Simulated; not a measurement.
**Mg: stress in a strained cell**

Aim: deform Mg (equal xx and yy strain of +1 %) and compute stress, forces and field gradients with LAPW, PAW and all-electron datasets made for the crystal.

Method: DFT LDA, scalar-relativistic.

**1. The structure to begin with**

It takes space group Fm-3m (No. 225, cubic). Conventional cell: a = 4.489 Å, b = 4.489 Å, c = 4.489 Å, α = 90.00°, β = 90.00°, γ = 90.00°. Mg (site symmetry m-3m) is surrounded by 12 Mg at 3.17 Å.

Structure file:

```cif
data_structure
_symmetry_space_group_name_H-M 'P 1'
_symmetry_Int_Tables_number 1
_cell_length_a 3.1739
_cell_length_b 3.1739
_cell_length_c 3.1739
_cell_angle_alpha 60.000
_cell_angle_beta 60.000
_cell_angle_gamma 60.000
_cell_volume 22.61
loop_
_atom_site_label
_atom_site_type_symbol
_atom_site_fract_x
_atom_site_fract_y
_atom_site_fract_z
_atom_site_occupancy
Mg1 Mg 0.00000 0.00000 0.00000 1
```

**2. After the deformation**

Space group Fm-3m before, I4/mmm after.

**3. All-electron LAPW**

input.yaml

```yaml
crystal:
  lattice:
    - [0.0, 2.26669856, 2.244256]
    - [2.26669856, 0.0, 2.244256]
    - [2.26669856, 2.26669856, 0.0]
  atoms:
    - { symbol: Mg, position: [0.0, 0.0, 0.0] }
kpoints:
  mp_grid: { grid: [16, 16, 16] }
  band_path:
    path:
      - [0.0, 0.0, 0.0]
      - [0.0, 0.5, 0.5]
      - [0.25, 0.75, 0.5]
      - [0.0, 0.5, 0.0]
      - [0.0, 0.0, 0.0]
      - [0.5, 0.5, 0.0]
      - [0.3775125, 0.6224875, 0.0]
      - [-0.3775125, 0.3775125, 0.0]
      - [0.0, 0.0, 0.0]
    npoints: 5
scf:
  occupations: { method: fermi_dirac, width: 0.03 }
hamiltonian:
  xc: lda
  pseudopotentials: { kind: all_electron, lapw: { basis_error: 0.001 } }
output:
  forces: true
  stress: true
  eigenvalues: true
```

On the command line:

```sh
> dft run input.yaml --threads 1 --pin off --max-ram 3072MiB --backend cpu --events-out ev --progress --plain --runs-dir out
```

The program printed (excerpt; [...] marks lines left out):

```text
LAPW: plane waves up to 5.255 Å⁻¹, error target 1.0e-3 eV per atom; small_component_spin mean_spin; Mg in spheres of 1.595 Å, 10 of its electrons in bands, Dirac shells []
[...]
Pseudopotentials: kind: all_electron
Pseudopotential: Mg, LAPW, valence charge 10, Koelling and Harmon's equation, gaussian nucleus
Functional definition: SPW92
[...]
Crystal: 1 atoms, lattice volume = 23.062 Å³
Basis set: ecut = 105.22077847527437 eV, 59 PW (Γ), exchange–correlation at level 2
Bands: 9, of which v1, the nominal top of the filled ones, is band 5 counted from 1 (4 counted from 0)
Symmetry: 16 space group operations
Space group: I4/mmm (ITA 139), of the structure as read, at distance tolerance 2.8e-5 Å
k-points: 349 of 4096
[...]
SCF iter   1: F=—  HF=-5429.230776 eV  |F-HF|=—  |Δ(HF+E_count)|=         —  Δρ=6.67e-3  dr2=8.32e-3  ethr=8.34e-5  ⟨swp⟩=3.4  Hψ=25145  notcnv=0
[...]
SCF iter   5: F=-5429.220048 eV  HF=-5429.220048 eV  |F-HF|=3.33e-10  |Δ(HF+E_count)|=   1.16e-7  Δρ=2.07e-6  dr2=9.06e-10  ethr=7.47e-9  ⟨swp⟩=2.0  Hψ=9052  notcnv=0
[...]
NSCF: frozen V_eff on 41 k-points
SCF converged after 5 iterations
Free energy (F): -5429.220048 eV
[...]
E sigma→0 (E₀):  -5429.219292 eV
Entropy (-TS):   -0.001511 eV (-1.511 meV/atom)
Fermi energy:    5.149146 eV
[...]
--- Forces (eV/Å), atoms counted from 1 ---
  atom   1  Mg    -0.00000000     0.00000000     0.00000000
[...]
--- Stress (GPa, compression-positive) ---
       -1.899078       0.000000       0.000000
        0.000000      -1.899078       0.000000
        0.000000       0.000000      -2.088403
  P = ⅓ Tr σ = -1.9622 GPa (-19.622 kbar)
--- Band table (eV; the first three rows and the last of 349) ---
  k-point 0: bands = ["-70.1608", "-37.5641", "-37.5628", "-37.5628", "-1.7276", "17.4151", "17.4151", "17.4884", "19.1973"]
[...]
```

Run time: 7.3 s. Hardware: 1 thread of Arm Neoverse V2, shared host; peak memory 0.26 GiB.

Result: pressure -1.96 GPa; no gap.

**4. PAW on the default files**

input.yaml

```yaml
crystal:
  lattice:
    - [0.0, 2.26669856, 2.244256]
    - [2.26669856, 0.0, 2.244256]
    - [2.26669856, 2.26669856, 0.0]
  atoms:
    - { symbol: Mg, position: [0.0, 0.0, 0.0] }
kpoints:
  mp_grid: { grid: [16, 16, 16] }
scf:
  occupations: { method: fermi_dirac, width: 0.03 }
hamiltonian:
  xc: lda
  pseudopotentials: { kind: paw }
output:
  forces: true
  stress: true
  eigenvalues: true
  efg: { contact_densities: true }
```

On the command line:

```sh
> dft run input.yaml --threads 1 --pin off --max-ram 3072MiB --backend cpu --events-out ev --progress --plain --runs-dir out
```

The program printed (excerpt; [...] marks lines left out):

```text
[...]
Pseudopotentials: kind: paw
Pseudopotential: Mg, paw, valence charge 10, recommended cutoff 420 eV (normal)
Functional definition: SPW92
[...]
Crystal: 1 atoms, lattice volume = 23.062 Å³
Basis set: ecut = 420 eV, 459 PW (Γ)
Bands: 9, of which v1, the nominal top of the filled ones, is band 5 counted from 1 (4 counted from 0)
Symmetry: 16 space group operations
Space group: I4/mmm (ITA 139), of the structure as read, at distance tolerance 2.8e-5 Å
k-points: 349 of 4096
[...]
SCF iter   1: F=—  HF=-1901.583791 eV  |F-HF|=—  |Δ(HF+E_count)|=         —  Δρ=6.18e-3  dr2=2.97e-3  ethr=1.77e-3  ⟨swp⟩=6.0  Hψ=23250  notcnv=0
[...]
SCF iter   6: F=-1901.580231 eV  HF=-1901.580231 eV  |F-HF|=3.87e-12  |Δ(HF+E_count)|=  6.78e-10  Δρ=1.94e-7  dr2=4.19e-12  ethr=2.35e-11  ⟨swp⟩=1.9  Hψ=8056  notcnv=0
[...]
SCF converged after 6 iterations
Free energy (F): -1901.580231 eV
[...]
E sigma→0 (E₀):  -1901.579475 eV
Entropy (-TS):   -0.001512 eV (-1.512 meV/atom)
Fermi energy:    5.397279 eV
[...]
--- Forces (eV/Å), atoms counted from 1 ---
  atom   1  Mg     0.00000000     0.00000000     0.00000000
[...]
--- Stress (GPa, compression-positive) ---
       -1.926225       0.000000       0.000000
        0.000000      -1.926225       0.000000
        0.000000       0.000000      -2.115647
  P = ⅓ Tr σ = -1.9894 GPa (-19.894 kbar)
--- PAW observables at the nuclei: V_zz in 10²¹ V/m², potentials from the cell's mean, atoms counted from 1 ---
  atom   1  Mg V_zz =    +0.060163   η = 0.0000   by run symmetry: allowed
            electrostatic potential = -1097.815509 V   contact ρ = 7718.497568 e/Å³
--- Band table (eV; the first three rows and the last of 349) ---
  k-point 0: bands = ["-69.9195", "-37.3306", "-37.3293", "-37.3293", "-1.4781", "17.6499", "17.6499", "17.7233", "19.4317"]
[...]
```

It took 3.3 s on 1 thread of Arm Neoverse V2, shared host; peak memory 0.34 GiB.

This run gives: pressure -1.99 GPa; no gap; Vzz Mg 0.06 (η = 0.00) (10²¹ V/m²).

**5. Datasets made for this crystal**

input.yaml: that of step 4 with these lines changed.

```diff
@@ -13,3 +13,3 @@
   xc: lda
-  pseudopotentials: { kind: paw }
+  pseudopotentials: { kind: all_electron, datasets: crystal }
 output:
```

On the command line:

```sh
> dft run input.yaml --threads 1 --pin off --max-ram 3072MiB --backend cpu --events-out ev --progress --plain --runs-dir out
```

The program printed (excerpt; [...] marks lines left out):

```text
[...]
Pseudopotentials: kind: all_electron
Pseudopotential: Mg, paw, valence charge 2, recommended cutoff 100 eV (normal), Koelling and Harmon's equation, gaussian nucleus
Functional definition: SPW92
[...]
Crystal: 1 atoms, lattice volume = 23.062 Å³
Basis set: ecut = 100 eV, 59 PW (Γ)
Bands: 5, of which v1, the nominal top of the filled ones, is band 1 counted from 1 (0 counted from 0)
Symmetry: 16 space group operations
Space group: I4/mmm (ITA 139), of the structure as read, at distance tolerance 2.8e-5 Å
k-points: 349 of 4096
[...]
SCF iter   1: F=—  HF=-5429.235880 eV  |F-HF|=—  |Δ(HF+E_count)|=         —  Δρ=1.17e-2  dr2=3.92e-2  ethr=1.89e-3  ⟨swp⟩=3.1  Hψ=10913  notcnv=0
[...]
SCF iter   6: F=-5429.220268 eV  HF=-5429.220268 eV  |F-HF|=2.26e-10  |Δ(HF+E_count)|=   3.67e-8  Δρ=6.11e-7  dr2=8.59e-11  ethr=6.38e-10  ⟨swp⟩=2.0  Hψ=2117  notcnv=0  defer=1
[...]
Past the cutoffs: a stress includes 0.0005 GPa for waves and charges beyond them, in addition to the slope of what the spheres take
In the spheres:  the bands' charges fall short by 3.8e-7 e at most (sound up to 1e-3)
Fermi energy:    5.149142 eV
[...]
  The terms above E_closure are by the made datasets' own strengths, without shells solved beside the bands.
--- Forces (eV/Å), atoms counted from 1 ---
  atom   1  Mg     0.00000000     0.00000000     0.00000000
[...]
--- Stress (GPa, compression-positive) ---
       -1.902903       0.000000       0.000000
        0.000000      -1.902903       0.000000
        0.000000       0.000000      -2.091987
  P = ⅓ Tr σ = -1.9659 GPa (-19.659 kbar)
--- PAW observables at the nuclei: V_zz in 10²¹ V/m², potentials from the cell's mean, atoms counted from 1 ---
  atom   1  Mg V_zz =    +0.061716   η = 0.0000   by run symmetry: allowed
            electrostatic potential = -1095.862871 V   contact ρ = 7722.776535 e/Å³
--- Band table (eV; the first three rows and the last of 349) ---
  k-point 0: bands = ["-1.7276", "17.4156", "17.4156"]
[...]
```

It took 3.5 s on 1 thread of Arm Neoverse V2, shared host; peak memory 0.26 GiB.

This run gives: pressure -1.97 GPa; no gap; Vzz Mg 0.06 (η = 0.00) (10²¹ V/m²).

**6. Side by side**

Stress (GPa, compression positive):

```
          method     xx     yy     zz    yz    xz    xy
            LAPW  -1.90  -1.90  -2.09  0.00  0.00  0.00
             PAW  -1.93  -1.93  -2.12  0.00  0.00  0.00
crystal datasets  -1.90  -1.90  -2.09  0.00  0.00  0.00
```

```
          method  pressure (GPa)  Vzz Mg (10²¹ V/m²)  SCF cycles, all passes
            LAPW           -1.96                   –                       5
             PAW           -1.99                0.06                       6
crystal datasets           -1.97                0.06                       6
```

**7. What came out**

| quantity | value |
| --- | --- |
| pressure | LAPW -1.96, PAW -1.99, crystal datasets -1.97 GPa |
| largest shear or deviatoric stress (LAPW) | 0.13 GPa |

In words: The largest part of the stress beyond the pressure is 0.13 GPa in size, in the zz component. No run of the undeformed cell stands beside it, so the pressure holds what the given cell had before the change. PAW: stress within 0.03 GPa of LAPW. Crystal datasets: stress within 0.01 GPa of LAPW.
